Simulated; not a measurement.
# H2Br (doublet): correlated methods under varied settings at distance Br1–H2 along a hydrogen transfer = 1.499 Å

What do other methods and options give for H2Br (doublet) at this geometry, and how long do they take?

Method: the settings change from run to run; program: unnamed code, Gaussian basis.

6 further runs of the same task are left out: 5 that didn't finish, 1 set aside as unsound or not needed.

## Step 1: The geometry

The geometry derives from fragments relaxed apart (PBE0/def2-TZVP) and kept rigid, so it is no stationary point. A hydrogen atom is moved between rigid fragments. No spin-orbit coupling is included. The filled d shell of Br may be among the frozen orbitals whatever the setting's name suggests; the logs give the count.

3 atoms, charge 0, spin multiplicity 2.

Atoms are counted from 1 here; the program's logs count them from 0.

Bond lengths: Br1–H2 1.499 Å.

## Step 2: CASSCF(3,5)/6-31G*

in.yaml

```yaml
crystal:
  periodic: [false, false, false]
  atoms:
    - {symbol: Br, position_ang: [0.000000, 0.000000, -1.313000]}
    - {symbol: H, position_ang: [0.000000, 0.000000, 0.186000]}
    - {symbol: H, position_ang: [0.000000, 0.000000, 1.127000]}
basis:
  gaussian: {orbitals: "6-31G*"}
magnetization: {spin_polarized: false, initial_magnetization: 1}
correlation: {active_space: {window: {electrons: 3, orbitals: 5}}}
```

Started as:

```sh
> dft run in.yaml --threads 1 --pin off --events-out ev --progress --plain --max-ram 2393MiB
```

The program printed:

```text
Functional definition: HF
  name "HF"
  cite "Fock, Z. Phys. 61, 126 (1930) doi:10.1007/BF01340294"
  parent pbe
  exchange = exact_x
  correlation = 0
395 factors; integrals over basis functions are off by at most 7.4e-4 eV
mean field evaluation 1: about -70018.6562 eV, gradient 9.3e0 eV
mean field evaluation 2: about -70018.6637 eV, gradient 9.3e0 eV
mean field evaluation 4: about -70019.1151 eV, gradient 1.3e0 eV
mean field evaluation 8: about -70019.1334 eV, gradient 1.5e-1 eV
mean field evaluation 16: about -70017.1019 eV, gradient 1.6e0 eV
mean field evaluation 32: about -70017.1019 eV, gradient 1.6e0 eV
mean field -70019.13426319 eV, -2573.1557234984 hartree, gradient 7.6e-6 eV, S^2 0.750000; 3 other end points of the search recorded, 0 dependent functions left out
reference -70019.13426319 eV, -2573.1557234984 hartree; 19, 18 occupied and 20, 21 virtual orbitals, 395 factors
state -70020.01849842 eV, -2573.1882185439 hartree
Total energy: -70020.01849842 eV, -2573.1882185439 hartree
```

It took 3.1 s on 1 thread of AMD EPYC 7R43, shared host.

From the report: 50 determinants; active occupations 1.96, 1.00, 0.03, 0.00, 0.00.

## Step 3: CCSDT(Q)/B on UHF/STO-3G

in.yaml

```yaml
crystal:
  periodic: [false, false, false]
  atoms:
    - {symbol: Br, position_ang: [0.000000, 0.000000, -1.313000]}
    - {symbol: H, position_ang: [0.000000, 0.000000, 0.186000]}
    - {symbol: H, position_ang: [0.000000, 0.000000, 1.127000]}
basis:
  gaussian: {orbitals: STO-3G}
magnetization: {spin_polarized: true, initial_magnetization: 1}
correlation: {method: ccsdt_q_b, electrons: outside_noble_gas}
accuracy: high
output: {forces: true}
```

Same command.

The program printed (excerpt; [...] marks lines left out):

```text
Functional definition: HF
  name "HF"
  cite "Fock, Z. Phys. 61, 126 (1930) doi:10.1007/BF01340294"
  parent pbe
[...]
230 factors; integrals over basis functions are off by at most 4.7e-8 eV
[...]
mean field -69271.78114302 eV, -2545.6910029064 hartree, gradient 2.4e-8 eV, S^2 0.780974; 1 other end points of the search recorded, 0 dependent functions left out
determinant -69271.78114302 eV, -2545.6910029064 hartree, with singles and doubles -69272.38345246 eV, -2545.7131373700 hartree
determinant -69269.69321356 eV, -2545.6142729138 hartree, with singles and doubles -69270.31079935 eV, -2545.6369687729 hartree
14 core orbitals not correlated: weight in the atoms' cores, before any rotation towards them, 0.999 or more for the frozen orbitals, at most 0.000 for the correlated occupied ones
reference -69271.78114302 eV, -2545.6910029064 hartree; 5, 4 occupied and 1, 2 virtual orbitals, 230 factors
second order -0.33713939 eV of doubles, -0.00000000 eV of singles
cycle   1  -0.46838335 eV  change   -1.3e-1 eV  update   3.5e-2
[...]
cycle  15  -0.60376278 eV  change  -3.7e-10 eV  update  3.9e-10
perturbative correction 0.00000000 eV, 0.0000000000 hartree
[...]
Total energy: -69272.38490580 eV, -2545.7131907792 hartree
Atom 0 at     0.000000     0.000000    -1.313000 Å, force     0.000000    -0.000000    -3.455783 eV/Å
Atom 1 at     0.000000     0.000000     0.186000 Å, force     0.000000    -0.000000     3.681641 eV/Å
Atom 2 at     0.000000     0.000000     1.127000 Å, force    -0.000000     0.000000    -0.225859 eV/Å
Dipole moment:    -0.000000     0.000000     0.192457 e Å
```

Run time: 2.3 s. Hardware: 1 thread of AMD EPYC 7R43, shared host.

From the report: ⟨S²⟩ of the determinant 0.781 (pure doublet: 0.75); correlation -0.6038 eV; T1 0.010; largest double amplitude 0.11.

## Step 4: CCSDT/aug-cc-pVDZ

in.yaml

```yaml
crystal:
  periodic: [false, false, false]
  atoms:
    - {symbol: Br, position_ang: [0.000000, 0.000000, -1.313000]}
    - {symbol: H, position_ang: [0.000000, 0.000000, 0.186000]}
    - {symbol: H, position_ang: [0.000000, 0.000000, 1.127000]}
basis:
  gaussian: {orbitals: aug-cc-pVDZ}
magnetization: {spin_polarized: true, initial_magnetization: 1}
hamiltonian: {xc: {name: PBE0}}
correlation: {method: ccsdt, electrons: outside_noble_gas, diis_vectors: 1}
scf: {lower_state_search: light}
```

Same command.

The program printed (excerpt; [...] marks lines left out):

```text
Functional definition: PBE0
  name "PBE0"
  cite "Adamo & Barone, J. Chem. Phys. 110, 6158 (1999) doi:10.1063/1.478522"
  cite "Perdew, Burke & Ernzerhof, Phys. Rev. Lett. 77, 3865 (1996) doi:10.1103/PhysRevLett.77.3865"
  parent pbe
[...]
885 factors; integrals over basis functions are off by at most 2.3e-7 eV
[...]
mean field -70067.60777715 eV, -2574.9370922798 hartree, gradient 2.4e-6 eV, S^2 0.758276; 0 other end points of the search recorded, 0 dependent functions left out
14 core orbitals not correlated: weight in the atoms' cores, before any rotation towards them, 1.000 or more for the frozen orbitals, at most 0.000 for the correlated occupied ones
reference -70027.10342836 eV, -2573.4485849168 hartree; 5, 4 occupied and 35, 36 virtual orbitals, 885 factors
second order -4.01085127 eV of doubles, -0.08819867 eV of singles
cycle   1  -4.43233619 eV  change   -3.3e-1 eV  update   5.1e-2
[...]
cycle  23  -4.67561725 eV  change    6.3e-8 eV  update   9.6e-7
Total energy: -70031.77904561 eV, -2573.6204106814 hartree
```

Wall time 9.5 s (1 thread of AMD EPYC 7R43, shared host).

From the report: ⟨S²⟩ of the determinant 0.758 (pure doublet: 0.75); correlation -4.6756 eV; T1 0.009; largest double amplitude 0.06. The orbitals are Kohn-Sham ones, so correlation energy and T1 don't compare with those on Hartree-Fock orbitals.

## Step 5: CCSDT(Q)/B/STO-3G

in.yaml

```yaml
crystal:
  periodic: [false, false, false]
  atoms:
    - {symbol: Br, position_ang: [0.000000, 0.000000, -1.313000]}
    - {symbol: H, position_ang: [0.000000, 0.000000, 0.186000]}
    - {symbol: H, position_ang: [0.000000, 0.000000, 1.127000]}
basis:
  gaussian: {orbitals: STO-3G}
magnetization: {spin_polarized: true, initial_magnetization: 1}
hamiltonian: {xc: {name: r2SCAN}}
correlation: {method: ccsdt_q_b, electrons: all}
accuracy: high
output: {forces: true}
```

The command is unchanged.

The program printed (excerpt; [...] marks lines left out):

```text
Functional definition: r2SCAN
  name "r2SCAN"
  cite "Furness, Kaplan, Ning, Perdew & Sun, J. Phys. Chem. Lett. 11, 8208 (2020) doi:10.1021/acs.jpclett.0c02405"
  cite "Furness, Kaplan, Ning, Perdew & Sun, J. Phys. Chem. Lett. 11, 9248 (2020) doi:10.1021/acs.jpclett.0c03077"
  parent r2scan
[...]
230 factors; integrals over basis functions are off by at most 4.7e-8 eV
[...]
mean field -69311.77597465 eV, -2547.1607858592 hartree, gradient 1.4e-8 eV, S^2 0.756514; 0 other end points of the search recorded, 0 dependent functions left out
reference -69271.66103073 eV, -2545.6865888611 hartree; 19, 18 occupied and 1, 2 virtual orbitals, 230 factors
second order -0.39536978 eV of doubles, -0.07318972 eV of singles
cycle   1  -0.61574043 eV  change   -1.5e-1 eV  update   3.5e-2
[...]
cycle  16  -0.72540912 eV  change  -1.3e-10 eV  update   3.7e-9
perturbative correction 0.00000000 eV, 0.0000000000 hartree
[...]
Total energy: -69272.38643985 eV, -2545.7132471547 hartree
Atom 0 at     0.000000     0.000000    -1.313000 Å, force     0.000000     0.000000    -3.449938 eV/Å
Atom 1 at     0.000000     0.000000     0.186000 Å, force     0.000000    -0.000000     3.674886 eV/Å
Atom 2 at     0.000000     0.000000     1.127000 Å, force    -0.000000     0.000000    -0.224948 eV/Å
Dipole moment:    -0.000000     0.000000     0.192412 e Å
```

It took 17 s on 1 thread of AMD EPYC 7R43, shared host; peak memory 0.98 GiB.

From the report: ⟨S²⟩ of the determinant 0.757 (pure doublet: 0.75); correlation -0.7254 eV; T1 0.006; largest double amplitude 0.11. The orbitals are Kohn-Sham ones, so correlation energy and T1 don't compare with those on Hartree-Fock orbitals.

## Step 6: The runs in one table

```
                                 level         correlated  functions  energy (eV)   time
                    CASSCF(3,5)/6-31G*                            39  -70020.0185  3.1 s
              CCSDT(Q)/B on UHF/STO-3G  outside noble gas         20  -69272.3849  2.3 s
  CCSDT/aug-cc-pVDZ (on PBE0 orbitals)  outside noble gas         54  -70031.7790  9.5 s
CCSDT(Q)/B/STO-3G (on r2SCAN orbitals)                all         20  -69272.3864   17 s
```

## Step 7: Results

| quantity | value |
| --- | --- |
| runs | 4 |
| quickest | CCSDT(Q)/B on UHF/STO-3G, 2.3 s |
| slowest | CCSDT(Q)/B/STO-3G (on r2SCAN orbitals), 17 s |

**Reading.** Total energies in different bases, with other cores or another treatment of relativity can't be set against each other. 
